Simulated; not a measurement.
# LiMg (P1): reference runs

How does LiMg come out in PBE? The cell is run as given.

All numbers are computed with an electronic-structure code; they aren't measurements. Logs are shortened: lines on timing, memory, paths and dates and some standing lists are left out, and cuts for length are marked.

## (1) The cell of the first run

The typed cell holds 2 atoms: a = 3.108 Å, b = 3.108 Å, c = 5.025 Å, α = 90.00°, β = 90.00°, γ = 120.00°.

The cell comes from a database or a generator and needn't be the stable form of this composition.

## (2) Single point, PBE (all atoms moved at random, sigma 0.05 Å a component)

File input.yaml:

```yaml
crystal:
  lattice:
    - [3.10849752, 0.0, 0.0]
    - [-1.55424876, 2.69203782, 0.0]
    - [0.0, 0.0, 5.02546768]
  atoms:
    - { symbol: Li, position: [0.0043978, 0.9775292, 0.99295205] }
    - { symbol: Mg, position: [0.66226887, 0.35580413, 0.50704795] }
kpoints:
  mp_grid: { grid: [10, 10, 6] }
scf:
  occupations: { method: fermi_dirac, width: 0.05 }
hamiltonian:
  xc: pbe
  pseudopotentials: { kind: all_electron, lapw: { basis_error: 0.001 } }
output:
  forces: true
  stress: true
  eigenvalues: true
  populations: true
```

Potentials or basis: all-electron LAPW, scalar-relativistic.

Launch:

```bash
> dft run input.yaml --threads 2 --pin off --max-ram 6144MiB --backend cpu --events-out ev --progress --plain --runs-dir out
```

The program printed:

```text
Warning: RAYON_NUM_THREADS=2 ignored (pool sized by the plan → 2); use --threads N
Li: projections on atomic orbitals take those of the free atom 1s2 2s1, of charge +0.00 (hamiltonian.pseudopotentials.projection_atoms)
Mg: projections on atomic orbitals take those of the free atom 1s2 2s2 2p6 3s2, of charge +0.00 (hamiltonian.pseudopotentials.projection_atoms)
LAPW: plane waves up to 5.460 Å⁻¹, error target 1.0e-3 eV per atom; small_component_spin mean_spin; Li in spheres of 1.408 Å, 3 of its electrons in bands, Dirac shells []; Mg in spheres of 1.554 Å, 10 of its electrons in bands, Dirac shells [] (how accurate: hamiltonian.pseudopotentials.lapw.basis_error, Limitations)
Engine: dft, aarch64-unknown-linux-gnu
Pseudopotentials: kind: all_electron
Pseudopotential: Li, LAPW, valence charge 3, lapw/all_electron/scalar/gaussian/Li, Koelling and Harmon's equation, gaussian nucleus
Pseudopotential: Mg, LAPW, valence charge 10, lapw/all_electron/scalar/gaussian/Mg, Koelling and Harmon's equation, gaussian nucleus
Functional definition: PBE
  parameter kappa = 0.804
  parameter beta = 0.06672455060314922
  exchange = pbe_x(kappa = kappa, mu = beta*pi^2/3)
  correlation = pbe_c(beta = beta)
Crystal: 2 atoms, lattice volume = 42.054 Å³
Basis set: ecut = 113.5881421567448 eV, 111 PW (Γ), exchange–correlation at level 2
Bands: 11, of which v1, the nominal top of the filled ones, is band 7 counted from 1 (6 counted from 0)
Symmetry: 1 space group operations
Space group: P1 (ITA 1), of the structure as read, at distance tolerance 3.5e-5 Å
k-points: 304 of 600 (time reversal used)
Non-local potential: Li, projectors of the file, none
Non-local potential: Mg, projectors of the file, none
Initial density: superposition of atomic densities (chi_scale 0.1, normalization cell, long waves kept (reshape's long-wave potential 0.00 eV rms))
Initial wavefunctions: plane waves of lowest kinetic energy (no species holds an atomic orbital)
Functional: x = pbe(κ = 0.804, μ = 0.2195149727645171), c = pbe(β = 0.06672455060314922)
iter 1 solved again at ethr=2.00e-3 eV; its pass at ethr=1.00e-1 eV (dr2=2.60e-1 eV) is discarded
SCF iter   1: F=—  HF=-5656.205794 eV  |F-HF|=—  |Δ(HF+E_count)|=         —  Δρ=1.18e-2  dr2=2.60e-1  ethr=2.00e-3  ⟨swp⟩=2.1  Hψ=24692  notcnv=0
preconditioner: auto → none  [metal: Δε(μ)=0.040 eV  Ē_g=7.293 eV  σ=0.050 eV  W_gap=0.20  n_scr=2 (ndim 8)  ℏωp=9.9 eV  f_vac=0.000  D(μ)=1.04/eV (n_scr^D=2)  sad-step TF]
SCF iter   2: F=—  HF=-5656.146082 eV  |F-HF|=—  |Δ(HF+E_count)|=   5.97e-2  Δρ=7.27e-3  dr2=9.29e-2  ethr=2.00e-3  ⟨swp⟩=2.0  Hψ=10134  notcnv=0
SCF iter   3: F=—  HF=-5656.119728 eV  |F-HF|=—  |Δ(HF+E_count)|=   2.64e-2  Δρ=2.43e-3  dr2=1.04e-2  ethr=7.15e-4  ⟨swp⟩=3.0  Hψ=10889  notcnv=0
iter 4 solved again at ethr=2.01e-6 eV; its pass at ethr=7.98e-5 eV (dr2=2.61e-4 eV) is discarded
SCF iter   4: F=—  HF=-5656.117172 eV  |F-HF|=—  |Δ(HF+E_count)|=         —  Δρ=5.06e-4  dr2=2.60e-4  ethr=2.01e-6  ⟨swp⟩=2.0  Hψ=16132  notcnv=0
the basis was enlarged: its passes take 30.9 KiB over the memory plan, 2 of 2 planned eigensolver slots
SCF iter   5: F=—  HF=-5656.117160 eV  |F-HF|=—  |Δ(HF+E_count)|=   1.20e-5  Δρ=2.32e-4  dr2=1.21e-4  ethr=2.00e-6  ⟨swp⟩=2.5  Hψ=9046  notcnv=0
SCF iter   6: F=—  HF=-5656.117124 eV  |F-HF|=—  |Δ(HF+E_count)|=   3.62e-5  Δρ=3.69e-5  dr2=2.07e-6  ethr=9.29e-7  ⟨swp⟩=2.0  Hψ=8847  notcnv=0
SCF iter   7: F=-5656.117123 eV  HF=-5656.117123 eV  |F-HF|=1.36e-9  |Δ(HF+E_count)|=   4.74e-7  Δρ=6.57e-6  dr2=2.90e-8  ethr=1.59e-8  ⟨swp⟩=2.1  Hψ=8892  notcnv=0
SCF 1 converged in 7 iterations: F = -5656.117123 eV  dr2 = 2.90e-8
SCF converged after 7 iterations
Free energy (F): -5656.117123 eV
Harris-Foulkes:  -5656.117123 eV  (|F-HF|=1.36e-9)
Internal energy: -5656.108078 eV  (E = F + TS)
E sigma→0 (E₀):  -5656.112601 eV
Entropy (-TS):   -0.009045 eV (-4.523 meV/atom)
Fermi energy:    3.343023 eV
--- Per-component energies (eV) ---
  E_band       = -463.283764
  E_kinetic    = 5662.181295
  E_xc         = -498.410808
  E_electrostatic = -10819.878566  (all electrons and nuclei)
  E_smearing   = -0.009045  (= −TS)
  E_closure    = 0.000000  (closes the sum)
  E_atoms      = -5652.674059  (free atoms, spherical and without spin; not in F)
  Σ components = -5656.117123   (vs F -5656.117123, Δ=0.00e0)
  Basis errors (estimates in eV, not in F): energy 2.0e-4 per atom: plane waves 1.7e-4 (8.8e-5 summed), levels above the bands 5.9e-63, relativity 1.0e-8, radial functions 2.9e-5, core shells 7.4e-12; eigenvalues (radial functions only) 2.0e-5; not estimated: angular momenta, meshes, grids; target (lapw.basis_error) 1.0e-3; muffin-tin radii Li 1.408 Å, Mg 1.554 Å
--- Forces (eV/Å), atoms counted from 1 ---
  atom   1  Li    -0.03033624     0.05530760     0.14578413
  atom   2  Mg     0.03033629    -0.05530808    -0.14578767
  max |Σ_I F_I| component: 3.54e-6 eV/Å
--- Stress (GPa, compression-positive) ---
       -0.433974       0.504170      -0.038069
        0.504170       0.693625       0.068193
       -0.038069       0.068193       0.865491
  P = ⅓ Tr σ = 0.3750 GPa (3.750 kbar)
--- Band table (eV; the first three rows and the last of 304) ---
  k-point 0: bands = ["-72.5165", "-43.0174", "-39.2773", "-39.2534", "-39.2531", "-2.3764", "2.5416", "4.5281", "14.8855", "14.9187", "16.5534"]
  k-point 1: bands = ["-72.5165", "-43.0174", "-39.2773", "-39.2534", "-39.2531", "-2.2792", "1.7547", "5.6406", "15.0250", "15.0446", "15.6923"]
  k-point 2: bands = ["-72.5165", "-43.0174", "-39.2772", "-39.2534", "-39.2531", "-2.0390", "0.7802", "7.6143", "12.9545", "15.4288", "15.4708"]
  k-point 303: bands = ["-72.5137", "-43.0073", "-39.2855", "-39.2732", "-39.2614", "2.7632", "3.5420", "3.7358", "5.7725", "12.2406", "12.6861"]
--- Löwdin populations: 2 sites ---
  site symbol       q [e]
     0     Li      3.0761
     1     Mg     11.3678
  spilling = 0.037079 (of n_electrons = 15.000000)
```

It took 9.6 s on 2 threads of Arm Neoverse V2, shared host; peak memory 0.32 GiB.

Results:

| Quantity | Value |
| --- | --- |
| Free energy | -5656.1171 eV |
| Pressure | 0.4 GPa |
| Largest force | 0.159 eV/Å |
| Band gap on the k mesh | none (metal or under the smearing width) |

Forces on the atoms (eV/Å):
```
Li  -0.030  0.055  0.146
Mg   0.030 -0.055 -0.146
```

Levels at points of the mesh, in eV from the Fermi level:
| k point | band 4 | band 5 | band 6 | band 7 | band 8 | band 9 | band 10 | band 11 |
| --- | --- | --- | --- | --- | --- | --- | --- | --- |
| (0.00, 0.00, 0.00) | -42.60 | -42.60 | -5.72 | -0.80 | 1.19 | 11.54 | 11.58 | 13.21 |
| (0.00, 0.00, -0.50) | -42.60 | -42.60 | -5.22 | -2.98 | 5.98 | 7.63 | 12.47 | 12.65 |
| (0.00, -0.50, 0.00) | -42.62 | -42.60 | -1.21 | -0.75 | 3.66 | 4.46 | 4.63 | 6.53 |
| (0.00, -0.50, -0.50) | -42.62 | -42.60 | -0.65 | 0.16 | 0.45 | 2.54 | 8.92 | 9.28 |
| (-0.50, 0.00, 0.00) | -42.62 | -42.60 | -1.24 | -0.70 | 3.64 | 4.42 | 4.65 | 6.48 |
| (-0.50, 0.00, -0.50) | -42.62 | -42.60 | -0.63 | 0.18 | 0.43 | 2.50 | 8.92 | 9.33 |
| (-0.50, -0.50, 0.00) | -42.62 | -42.60 | -1.27 | -0.61 | 3.58 | 4.34 | 4.70 | 6.40 |
| (-0.50, -0.50, -0.50) | -42.62 | -42.60 | -0.58 | 0.20 | 0.39 | 2.43 | 8.90 | 9.34 |
